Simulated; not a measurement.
# CH6GeS: single points with varied inputs

How do the results and run time of CH6GeS respond when the settings are drawn wide?

Method: the settings change from run to run; program: unnamed code, Gaussian basis.

## 1. The molecule

An earlier PBE0-D4 in a triple-zeta def2 set relaxation fixed the geometry.

SMILES `[CH3][GeH2][SH]`, 9 atoms, charge 0, spin multiplicity 1.

Atoms are counted from 1 here; the program's logs count them from 0.

Bond lengths: C1–Ge2 1.945 Å, C1–H4 1.091 Å, C1–H5 1.090 Å, C1–H6 1.090 Å, Ge2–S3 2.231 Å, Ge2–H7 1.541 Å, Ge2–H8 1.541 Å, S3–H9 1.343 Å. Angles: Ge2–C1–H4 110.0°, Ge2–C1–H5 110.0°, Ge2–C1–H6 110.0°, H4–C1–H5 108.9°, H4–C1–H6 108.9°, H5–C1–H6 109.0°, C1–Ge2–S3 105.6°, C1–Ge2–H7 111.7°, C1–Ge2–H8 111.7°, S3–Ge2–H7 109.4°, S3–Ge2–H8 109.4°, H7–Ge2–H8 109.0°, Ge2–S3–H9 95.0°.

## 2. LC-wPBE/cc-pVTZ

Set apart from the defaults: high accuracy, the search for lower states set to off.

Input file in.yaml:

```yaml
crystal:
  periodic: [false, false, false]
  atoms:
    - {symbol: C, position_ang: [-0.752858, 0.831245, -0.816063]}
    - {symbol: Ge, position_ang: [0.274177, -0.603371, 0.003307]}
    - {symbol: S, position_ang: [0.903909, 0.174500, 1.997220]}
    - {symbol: H, position_ang: [-1.100255, 0.524606, -1.803680]}
    - {symbol: H, position_ang: [-0.132640, 1.721735, -0.921389]}
    - {symbol: H, position_ang: [-1.617683, 1.072107, -0.197352]}
    - {symbol: H, position_ang: [1.523570, -0.954802, -0.826625]}
    - {symbol: H, position_ang: [-0.575512, -1.874069, 0.194743]}
    - {symbol: H, position_ang: [1.565891, -0.938152, 2.352740]}
basis:
  gaussian: {orbitals: cc-pVTZ}
hamiltonian: {xc: {name: LC-wPBE}}
accuracy: high
scf: {lower_state_search: off}
output: {forces: true}
```

Launch:

```console
> dft run in.yaml --threads 2 --pin off --events-out ev --progress --plain --max-ram 22528MiB --backend cpu
```

The log of the run, cut to the lines that bear on the results:

```text
Functional definition: LC-wPBE
  name "LC-wPBE"
  cite "Vydrov & Scuseria, J. Chem. Phys. 125, 234109 (2006) doi:10.1063/1.2409292"
  cite "Heyd & Scuseria, J. Chem. Phys. 120, 7274 (2004) doi:10.1063/1.1668634"
  cite "Ernzerhof & Perdew, J. Chem. Phys. 109, 3313 (1998) doi:10.1063/1.476928"
  cite "Perdew, Burke & Ernzerhof, Phys. Rev. Lett. 77, 3865 (1996) doi:10.1103/PhysRevLett.77.3865"
  parent pbe
[...]
3298 factors; integrals over basis functions are off by at most 4.3e-9 eV
695 factors; integrals over basis functions are off by at most 2.7e-9 eV
[...]
mean field -68480.18897852 eV, -2516.6005274214 hartree, gradient 7.4e-8 eV, S^2 0.000000; 0 other end points of the search recorded, 0 dependent functions left out
[...]
reference -68480.18897852 eV, -2516.6005274215 hartree; 30, 30 occupied and 161, 161 virtual orbitals, 3298 factors
Total energy: -68480.18897852 eV, -2516.6005274215 hartree
Atom 0 at    -0.752858     0.831245    -0.816063 Å, force     0.115636    -0.175738     0.079468 eV/Å
Atom 1 at     0.274177    -0.603371     0.003307 Å, force    -0.040080     0.091405    -0.000211 eV/Å
Atom 2 at     0.903909     0.174500     1.997220 Å, force    -0.008845    -0.220340    -0.216888 eV/Å
Atom 3 at    -1.100255     0.524606    -1.803680 Å, force     0.019126     0.029109     0.065234 eV/Å
Atom 4 at    -0.132640     1.721735    -0.921389 Å, force    -0.046869    -0.057735     0.006560 eV/Å
Atom 5 at    -1.617683     1.072107    -0.197352 Å, force     0.058455    -0.011670    -0.044880 eV/Å
Atom 6 at     1.523570    -0.954802    -0.826625 Å, force    -0.173742     0.057064     0.136526 eV/Å
Atom 7 at    -0.575512    -1.874069     0.194743 Å, force     0.127564     0.189039    -0.009932 eV/Å
Atom 8 at     1.565891    -0.938152     2.352740 Å, force    -0.051245     0.098865    -0.015878 eV/Å
Dipole moment:    -0.080478    -0.126614    -0.279744 e Å
Checks for a lower state left out: stability, starts, cluster_reference, orbital_swaps, neighbouring_geometries, increment
```

Run time: 13 s. Hardware: 2 threads of AMD EPYC 7R13, shared host; peak memory 0.86 GiB.

Largest force 0.309 eV/Å, dipole 1.52 D.

## 3. BHLYP/6-31G

Set apart from the defaults: D4 dispersion, relativity set to scalar, the search for lower states set to full.

in.yaml: that of step 2 with these lines changed.

```diff
@@ -13,6 +13,5 @@
 basis:
-  gaussian: {orbitals: cc-pVTZ}
-hamiltonian: {xc: {name: LC-wPBE}}
-accuracy: high
-scf: {lower_state_search: off}
+  gaussian: {orbitals: 6-31G}
+hamiltonian: {xc: {name: BHLYP}, dispersion: d4, pseudopotentials: {relativity: scalar}}
+scf: {lower_state_search: full}
 output: {forces: true}
```

The command is unchanged.

The log of the run, cut to the lines that bear on the results:

```text
Functional definition: BHLYP
  name "BHLYP"
  cite "Becke, J. Chem. Phys. 98, 1372 (1993) doi:10.1063/1.464304"
  cite "Becke, Phys. Rev. A 38, 3098 (1988) doi:10.1103/PhysRevA.38.3098"
  cite "Lee, Yang & Parr, Phys. Rev. B 37, 785 (1988) doi:10.1103/PhysRevB.37.785"
[...]
712 factors; integrals over basis functions are off by at most 4.2e-4 eV
[...]
mean field -68975.63676351 eV, -2534.8078976930 hartree, gradient 1.9e-5 eV, S^2 0.000000; 0 other end points of the search recorded, 0 dependent functions left out
[...]
reference -68975.63692279 eV, -2534.8079035468 hartree; 30, 30 occupied and 33, 33 virtual orbitals, 712 factors
Total energy: -68975.86284195 eV, -2534.8162059226 hartree
Relativity: scalar
Atom 0 at    -0.752858     0.831245    -0.816063 Å, force    -0.017009    -0.002273    -0.037027 eV/Å
Atom 1 at     0.274177    -0.603371     0.003307 Å, force    -0.406039    -0.202206    -1.015750 eV/Å
Atom 2 at     0.903909     0.174500     1.997220 Å, force    -0.000217     0.535468     0.482225 eV/Å
Atom 3 at    -1.100255     0.524606    -1.803680 Å, force     0.059845     0.069366     0.184891 eV/Å
Atom 4 at    -0.132640     1.721735    -0.921389 Å, force    -0.128561    -0.172886     0.025852 eV/Å
Atom 5 at    -1.617683     1.072107    -0.197352 Å, force     0.174734    -0.040183    -0.122101 eV/Å
Atom 6 at     1.523570    -0.954802    -0.826625 Å, force    -0.168631     0.026004     0.127761 eV/Å
Atom 7 at    -0.575512    -1.874069     0.194743 Å, force     0.138623     0.160591    -0.021656 eV/Å
Atom 8 at     1.565891    -0.938152     2.352740 Å, force     0.347253    -0.373880     0.375806 eV/Å
Dipole moment:    -0.086859    -0.244885    -0.399488 e Å
```

Run time: 1.5 s. Hardware: 2 threads of AMD EPYC 7R13, shared host.

Largest force 1.112 eV/Å, dipole 2.29 D.

## 4. PBE0-DH/aug-pcseg-2

Options: high accuracy.

in.yaml: that of step 3 with these lines changed.

```diff
@@ -13,5 +13,5 @@
 basis:
-  gaussian: {orbitals: 6-31G}
-hamiltonian: {xc: {name: BHLYP}, dispersion: d4, pseudopotentials: {relativity: scalar}}
-scf: {lower_state_search: full}
+  gaussian: {orbitals: aug-pcseg-2}
+hamiltonian: {xc: {name: PBE0-DH}}
+accuracy: high
 output: {forces: true}
```

Launch:

```console
> dft run in.yaml --threads 2 --pin off --events-out ev --progress --plain --max-ram 22528MiB --backend cuda --devices 0, --max-vram 18GiB
```

The log of the run, cut to the lines that bear on the results:

```text
Functional definition: PBE0-DH
  name "PBE0-DH"
  cite "Brémond & Adamo, J. Chem. Phys. 135, 024106 (2011) doi:10.1063/1.3604569"
  cite "Perdew, Burke & Ernzerhof, Phys. Rev. Lett. 77, 3865 (1996) doi:10.1103/PhysRevLett.77.3865"
[...]
4359 factors; integrals over basis functions are off by at most 4.6e-9 eV
[...]
mean field -68472.99538108 eV, -2516.3361675916 hartree, gradient 3.9e-8 eV, S^2 0.000000; 0 other end points of the search recorded, 0 dependent functions left out
15 core orbitals not correlated: weight in the atoms' cores, before any rotation towards them, 1.000 or more for the frozen orbitals, at most 0.000 for the correlated occupied ones
reference -68472.99538506 eV, -2516.3361677376 hartree; 15, 15 occupied and 263, 263 virtual orbitals, 4359 factors
second order -19.01932950 eV of doubles, -0.00000000 eV of singles
[...]
Total energy: -68475.37280124 eV, -2516.4235361710 hartree
Atom 0 at    -0.752858     0.831245    -0.816063 Å, force     0.001264    -0.002672     0.000167 eV/Å
Atom 1 at     0.274177    -0.603371     0.003307 Å, force    -0.026361     0.013752    -0.041952 eV/Å
Atom 2 at     0.903909     0.174500     1.997220 Å, force     0.043518    -0.175890    -0.069378 eV/Å
Atom 3 at    -1.100255     0.524606    -1.803680 Å, force     0.051241     0.037704     0.138829 eV/Å
Atom 4 at    -0.132640     1.721735    -0.921389 Å, force    -0.085476    -0.126254     0.015977 eV/Å
Atom 5 at    -1.617683     1.072107    -0.197352 Å, force     0.122232    -0.035384    -0.085391 eV/Å
Atom 6 at     1.523570    -0.954802    -0.826625 Å, force    -0.119038     0.037758     0.089731 eV/Å
Atom 7 at    -0.575512    -1.874069     0.194743 Å, force     0.085624     0.127415    -0.009720 eV/Å
Atom 8 at     1.565891    -0.938152     2.352740 Å, force    -0.073005     0.123571    -0.038263 eV/Å
Dipole moment:    -0.085644    -0.106215    -0.271953 e Å
```

Wall time 19 s (1 × H100 (card shared with other runs) with 2 threads of AMD EPYC 7R13, shared host); peak host memory 2.9 GiB.

Largest force 0.194 eV/Å, dipole 1.46 D.

## 5. HSE06/STO-3G

Set apart from the defaults: density fitting with def2-universal-jkfit, finite nuclei, high accuracy, the search for lower states set to full.

in.yaml: that of step 4 with these lines changed.

```diff
@@ -13,5 +13,5 @@
 basis:
-  gaussian: {orbitals: aug-pcseg-2}
-hamiltonian: {xc: {name: PBE0-DH}}
+  gaussian: {orbitals: STO-3G, fitting: {mean_field: def2-universal-jkfit}, nuclear_model: gaussian}
+hamiltonian: {xc: {name: HSE06}}
 accuracy: high
-output: {forces: true}
+scf: {lower_state_search: full}
```

Launch:

```console
> dft run in.yaml --threads 2 --pin off --events-out ev --progress --plain --max-ram 22528MiB --backend cpu
```

The log of the run, cut to the lines that bear on the results:

```text
Functional definition: HSE06
  name "HSE06"
  cite "Heyd, Scuseria & Ernzerhof, J. Chem. Phys. 118, 8207 (2003) doi:10.1063/1.1564060"
  cite "Krukau, Vydrov, Izmaylov & Scuseria, J. Chem. Phys. 125, 224106 (2006) doi:10.1063/1.2404663"
  cite "Heyd & Scuseria, J. Chem. Phys. 120, 7274 (2004) doi:10.1063/1.1668634"
  cite "Ernzerhof & Perdew, J. Chem. Phys. 109, 3313 (1998) doi:10.1063/1.476928"
  cite "Perdew, Burke & Ernzerhof, Phys. Rev. Lett. 77, 3865 (1996) doi:10.1103/PhysRevLett.77.3865"
  parent pbe
[...]
  # The whole range is PBE's own exchange, as in plane waves. The composition of these papers is wPBEh.
[...]
577 factors; integrals over basis functions are off by at most 1.6e-2 eV
577 factors; integrals over basis functions are off by at most 2.2e-10 eV
[...]
mean field -67693.72448484 eV, -2487.6984903634 hartree, gradient 2.3e-8 eV, S^2 0.000000; 0 other end points of the search recorded, 0 dependent functions left out
reference -67693.72448720 eV, -2487.6984904503 hartree; 30, 30 occupied and 8, 8 virtual orbitals, 577 factors
Total energy: -67693.72448720 eV, -2487.6984904503 hartree
```

Run time: 1.2 s. Hardware: 2 threads of AMD EPYC 7R13, shared host.

## 6. PBE0/def2-mTZVP

Options: charge +1, multiplicity 2, atoms shaken by 0.03 Å, a grid of angular degree 23.

Input file in.yaml:

```yaml
crystal:
  periodic: [false, false, false]
  atoms:
    - {symbol: C, position_ang: [-0.757950, 0.872514, -0.810776]}
    - {symbol: Ge, position_ang: [0.265464, -0.565879, -0.025255]}
    - {symbol: S, position_ang: [0.944201, 0.087190, 2.032049]}
    - {symbol: H, position_ang: [-1.112328, 0.558046, -1.778512]}
    - {symbol: H, position_ang: [-0.158260, 1.760352, -0.974790]}
    - {symbol: H, position_ang: [-1.655434, 1.036540, -0.166479]}
    - {symbol: H, position_ang: [1.508843, -0.986859, -0.877157]}
    - {symbol: H, position_ang: [-0.532651, -1.882599, 0.216181]}
    - {symbol: H, position_ang: [1.524668, -0.974050, 2.351487]}
basis:
  gaussian: {orbitals: def2-mTZVP, final_grid: {core_spheres: 8, valence_spheres: 7, degree: 23}}
total_charge: 1
magnetization: {spin_polarized: true, initial_magnetization: 1}
hamiltonian: {xc: {name: PBE0}}
output: {forces: true}
```

Launched as before.

The log of the run, cut to the lines that bear on the results:

```text
Functional definition: PBE0
  name "PBE0"
  cite "Adamo & Barone, J. Chem. Phys. 110, 6158 (1999) doi:10.1063/1.478522"
  cite "Perdew, Burke & Ernzerhof, Phys. Rev. Lett. 77, 3865 (1996) doi:10.1103/PhysRevLett.77.3865"
  parent pbe
[...]
925 factors; integrals over basis functions are off by at most 1.1e-3 eV
[...]
mean field -68467.66145045 eV, -2516.1401492563 hartree, gradient 3.4e-5 eV, S^2 0.755632; 0 other end points of the search recorded, 0 dependent functions left out
[...]
reference -68467.66147589 eV, -2516.1401501912 hartree; 30, 29 occupied and 65, 66 virtual orbitals, 925 factors
Total energy: -68467.66147589 eV, -2516.1401501912 hartree
Atom 0 at    -0.757950     0.872514    -0.810776 Å, force    -0.591030    -0.106602     1.073006 eV/Å
Atom 1 at     0.265464    -0.565879    -0.025255 Å, force    -0.375782    -0.570338    -1.712101 eV/Å
Atom 2 at     0.944201     0.087190     2.032049 Å, force    -1.467968     3.174125    -0.493534 eV/Å
Atom 3 at    -1.112328     0.558046    -1.778512 Å, force    -0.138793    -0.348110    -0.428348 eV/Å
Atom 4 at    -0.158260     1.760352    -0.974790 Å, force    -0.053804     0.281908     0.255787 eV/Å
Atom 5 at    -1.655434     1.036540    -0.166479 Å, force     0.713388     0.292910    -0.560257 eV/Å
Atom 6 at     1.508843    -0.986859    -0.877157 Å, force     0.012001     0.168061     0.564601 eV/Å
Atom 7 at    -0.532651    -1.882599     0.216181 Å, force     0.167587     0.247362     0.327891 eV/Å
Atom 8 at     1.524668    -0.974050     2.351487 Å, force     1.734402    -3.139316     0.972955 eV/Å
Dipole moment:     0.233537    -0.099838     0.407616 e Å
```

It took 2 s on 2 threads of AMD EPYC 7R13, shared host; peak memory 0.3 GiB.

Largest force 3.716 eV/Å, ⟨S²⟩ 0.756.

(Continued in part 2 of 2.)
